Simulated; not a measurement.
# HgPd: response to strain, part 2 of 2

Aim: deform HgPd (equal xx and yy strain of +1 %) and compute stress, forces and field gradients with LAPW, PAW and all-electron datasets made for the crystal.

DFT PBEsol; a database cell (COD). «Crystal datasets» are all-electron PAW datasets made for this crystal.

## Step 5: Datasets made for this crystal

input.yaml

```yaml
crystal:
  lattice:
    - [3.060252083, 0.0, 0.0]
    - [0.0, 3.060252083, 0.0]
    - [0.0, 0.0, 3.692]
  atoms:
    - { symbol: Hg, position: [0.0, 0.0, 0.0] }
    - { symbol: Pd, position: [0.5, 0.5, 0.5] }
kpoints:
  mp_grid: { grid: [11, 11, 9] }
scf:
  occupations: { method: fermi_dirac, width: 0.05 }
hamiltonian:
  xc: pbesol
  pseudopotentials: { kind: all_electron, datasets: crystal }
output:
  forces: true
  stress: true
  eigenvalues: true
  efg: { contact_densities: true }
```

On the command line:

```sh
> dft run input.yaml --threads 1 --pin off --max-ram 3072MiB --backend cpu --events-out ev --progress --plain --runs-dir out
```

What it wrote:

```text
hamiltonian.pseudopotentials.datasets: crystal makes datasets for this crystal and solves the spheres of its atoms anew in each pass: cutoff 260.0 eV, the density's 1040.0 eV; for an error of 0.50 meV an atom under PBE, 1.0 meV for the cell; an energy difference from a run of another recipe may be off by several times the error for the cell, under r2SCAN by more, where some 0.1 meV an atom stays at smaller errors; Pd in spheres of 1.376 Å, 10 of its electrons in bands, 8 on its site; Hg in spheres of 1.376 Å, 12 of its electrons in bands, 8 on its site; only band paths and densities of states list, in semicore columns, the levels of the semicore shells that are solved separately: 4s of Pd, 4p of Pd, 5s of Hg, 5p of Hg
Pd, Hg: output.efg is read without spin–orbit coupling, which moves field gradients at and beside such atoms by some per cent and up to a factor of two; PAW files take it under magnetization.noncollinear and magnetization.spin_orbit
Engine: dft
Pseudopotentials: kind: all_electron
Pseudopotential: Hg, paw, valence charge 20, recommended cutoff 260 eV (normal), Koelling and Harmon's equation, gaussian nucleus
Pseudopotential: Pd, paw, valence charge 18, recommended cutoff 260 eV (normal), Koelling and Harmon's equation, gaussian nucleus
Functional definition: PBEsol
  exchange = pbesol_x
  correlation = pbesol_c
Crystal: 2 atoms, lattice volume = 34.576 Å³
Basis set: ecut = 260 eV, 345 PW (Γ), exchange–correlation on 36×36×40 points (8 copies of the dense FFT grid, shifted against one another)
Bands: 15, of which v1, the nominal top of the filled ones, is band 11 counted from 1 (10 counted from 0)
Symmetry: 16 space group operations
Space group: P4/mmm (ITA 123), of the structure as read, at distance tolerance 3.3e-5 Å
k-points: 105 of 1089
Non-local potential: Hg, projectors of the file, l = 0: 1, l = 1: 1, l = 2: 2
Non-local potential: Pd, projectors of the file, l = 0: 1, l = 1: 1, l = 2: 2
PAW form: soft (Blöchl's): semilocal exchange-correlation on the pseudo side does not see the compensation charge
PAW one-centre angular grid: Hg, 590 points (default); XC on its mesh's 1813 points in the sphere
PAW one-centre angular grid: Pd, 590 points (default); XC on its mesh's 1877 points in the sphere
Initial density: superposition of atomic densities (neutral atoms: chi_scale 0, normalization atom)
Initial wavefunctions: pseudopotential atomic-orbital guess
Functional: x = pbesol(κ = 0.804, μ = 0.12345679012345678), c = pbesol(β = 0.046)
iter 1 solved again at ethr=5.18e-3 eV; its pass at ethr=1.00e-1 eV (dr2=1.14e0 eV) is discarded
SCF iter   1: F=—  HF=-670925.768285 eV  |F-HF|=—  |Δ(HF+E_count)|=         —  Δρ=4.64e-2  dr2=1.12e0  ethr=5.18e-3  ⟨swp⟩=3.1  Hψ=8617  notcnv=0
preconditioner: auto → none  [metal: Δε(μ)=0.070 eV  Ē_g=10.697 eV  σ=0.050 eV  W_gap=0.33  n_scr=6 (ndim 8)  ℏωp=29.6 eV  f_vac=0.000  D(μ)=0.57/eV (n_scr^D=2)  sad-step TF]
SCF iter   2: F=—  HF=-670925.540967 eV  |F-HF|=—  |Δ(HF+E_count)|=   2.27e-1  Δρ=2.63e-2  dr2=3.60e-1  ethr=5.10e-3  ⟨swp⟩=2.2  Hψ=3170  notcnv=0
iter 3 solved again at ethr=3.01e-5 eV; its pass at ethr=1.64e-3 eV (dr2=6.61e-3 eV) is discarded
SCF iter   3: F=—  HF=-670925.414337 eV  |F-HF|=—  |Δ(HF+E_count)|=   1.27e-1  Δρ=5.14e-3  dr2=6.54e-3  ethr=3.01e-5  ⟨swp⟩=2.0  Hψ=7423  notcnv=0
SCF iter   4: F=—  HF=-670925.427124 eV  |F-HF|=—  |Δ(HF+E_count)|=   1.28e-2  Δρ=7.44e-3  dr2=2.61e-2  ethr=2.97e-5  ⟨swp⟩=3.0  Hψ=4292  notcnv=0
SCF iter   5: F=—  HF=-670925.423263 eV  |F-HF|=—  |Δ(HF+E_count)|=   3.86e-3  Δρ=2.98e-3  dr2=3.73e-3  ethr=2.97e-5  ⟨swp⟩=3.0  Hψ=3958  notcnv=0
SCF iter   6: F=—  HF=-670925.424607 eV  |F-HF|=—  |Δ(HF+E_count)|=   1.34e-3  Δρ=5.34e-4  dr2=1.29e-4  ethr=1.70e-5  ⟨swp⟩=2.0  Hψ=2763  notcnv=0
SCF iter   7: F=—  HF=-670925.424572 eV  |F-HF|=—  |Δ(HF+E_count)|=   3.55e-5  Δρ=1.15e-4  dr2=5.32e-6  ethr=5.87e-7  ⟨swp⟩=2.5  Hψ=3567  notcnv=0
SCF iter   8: F=—  HF=-670925.424570 eV  |F-HF|=—  |Δ(HF+E_count)|=   2.21e-6  Δρ=2.09e-5  dr2=9.22e-8  ethr=2.42e-8  ⟨swp⟩=3.0  Hψ=3306  notcnv=0
SCF iter   9: F=-670925.424570 eV  HF=-670925.424570 eV  |F-HF|=4.66e-10  |Δ(HF+E_count)|=   3.84e-9  Δρ=4.52e-6  dr2=5.14e-9  ethr=4.19e-10  ⟨swp⟩=3.0  Hψ=3262  notcnv=0
SCF 1 converged in 9 iterations: F = -670925.424578 eV  dr2 = 5.14e-9
  Residual-converged pass: ⟨swp⟩=3.0  Hψ=3386  notcnv=0  max |occ|·‖R‖ = 5.2e-6 eV (tolerance 5.3e-6 eV)  dr2=5.03e-9  dr2_onsite=4.13e-9  max |Δocc| = 1.9e-9
SCF converged after 9 iterations
Free energy (F): -670925.424578 eV
Harris-Foulkes:  -670925.424578 eV  (|F-HF|=4.66e-10)
Internal energy: -670925.420061 eV  (E = F + TS)
E sigma→0 (E₀):  -670925.422320 eV
Entropy (-TS):   -0.004517 eV (-2.259 meV/atom)
Past the cutoff: the bands carry plane waves up to 1.75 times it, of which those up to 1.5 times it add -0.000341 eV an atom, each by itself; the spheres take 0.000537 eV an atom off the energy for waves past 1.75 times it
By the cutoff:   a pressure is off by up to 0.010 GPa (1.2 times the spheres' own share and the shells' term, over an atom's volume, and 0.004 GPa: a bound that held against runs at twice the plane waves)
Past the cutoffs: a stress includes 0.0020 GPa for waves and charges beyond them, in addition to the slope of what the spheres take
In the spheres:  the bands' charges fall short by 1.7e-6 e at most (sound up to 1e-3), those of shells solved beside the bands by 4.7e-7 e (sound up to 5e-4)
Fermi energy:    21.947500 eV
--- Per-component energies (eV) ---
  The terms above E_closure are by the made datasets' own strengths, without shells solved beside the bands.
--- Forces (eV/Å), atoms counted from 1 ---
  atom   1  Hg     0.00000000     0.00000000     0.00000000
  atom   2  Pd     0.00000000    -0.00000000     0.00000000
  max |Σ_I F_I| component: 2.05e-29 eV/Å
--- Stress (GPa, compression-positive) ---
       -3.061384       0.000000       0.000000
        0.000000      -3.061384       0.000000
        0.000000       0.000000      -2.043549
  P = ⅓ Tr σ = -2.7221 GPa (-27.221 kbar)
  It holds what live shells' own plane waves past their cutoff add
--- PAW observables at the nuclei: V_zz in 10²¹ V/m², potentials from the cell's mean, atoms counted from 1 ---
  atom   1  Hg V_zz =    -8.974106   η = 0.0000   by run symmetry: allowed
            electrostatic potential = -16796.445934 V   contact ρ = 14102592.009791 e/Å³
  atom   2  Pd V_zz =    +1.998100   η = 0.0000   by run symmetry: allowed
            electrostatic potential = -7254.119107 V   contact ρ = 864320.969642 e/Å³
--- Band table (eV; the first three rows and the last of 105) ---
  k-point 0: bands = ["12.3403", "13.5126", "13.7813", "15.0246", "15.0246", "15.4769", "18.6659", "19.2534", "20.4250", "20.4250", "20.5470", "24.7305", "29.7765"]
  k-point 1: bands = ["12.4773", "13.5379", "13.8700", "15.0353", "15.0353", "15.4878", "18.6145", "19.1980", "20.3113", "20.3113", "20.5255", "23.7491", "30.1192"]
  k-point 2: bands = ["12.8361", "13.6037", "14.1621", "15.0636", "15.0636", "15.5155", "18.4831", "18.9687", "20.0398", "20.0398", "20.4709", "22.0265", "31.0726"]
  k-point 104: bands = ["13.8461", "14.2278", "14.2474", "15.5498", "16.0866", "17.7282", "17.8873", "18.0696", "20.2795", "20.9841", "23.3950", "26.4035", "26.9651"]
```

Run time: 12 s. Hardware: 1 thread of Arm Neoverse V2, shared host; peak memory 0.59 GiB.

This run gives: pressure -2.72 GPa; no gap; Vzz Hg1 -8.97 (η = 0.00), Pd2 2.00 (η = 0.00) (10²¹ V/m²).

## Step 6: Stress and forces compared

Stress (GPa, compression positive):

| method | xx | yy | zz | yz | xz | xy |
| --- | --- | --- | --- | --- | --- | --- |
| LAPW | -3.06 | -3.06 | -2.04 | 0.00 | 0.00 | 0.00 |
| PAW | -3.04 | -3.04 | -2.03 | 0.00 | 0.00 | 0.00 |
| crystal datasets | -3.06 | -3.06 | -2.04 | 0.00 | 0.00 | 0.00 |

| method | pressure (GPa) | Vzz Hg1 (10²¹ V/m²) | Vzz Pd2 (10²¹ V/m²) | SCF cycles, all passes |
| --- | --- | --- | --- | --- |
| LAPW | -2.72 | – | – | 12 |
| PAW | -2.70 | -8.98 | 2.04 | 7 |
| crystal datasets | -2.72 | -8.97 | 2.00 | 9 |

## Step 7: Results

This closing draws on all 2 parts.

| quantity | value |
| --- | --- |
| pressure | LAPW -2.72, PAW -2.70, crystal datasets -2.72 GPa |
| largest shear or deviatoric stress (LAPW) | 0.68 GPa |

What this shows: The largest part of the stress beyond the pressure is 0.68 GPa in size, in the zz component; the atoms are carried along and not relaxed. No run of the undeformed cell stands beside it, so the pressure holds what the given cell had before the change. PAW: stress within 0.02 GPa of LAPW. Crystal datasets: stress within 0.01 GPa of LAPW. Spin-orbit coupling is left out, though the cell holds Hg; in elements this heavy it can shift bands and gaps by tenths of an eV.
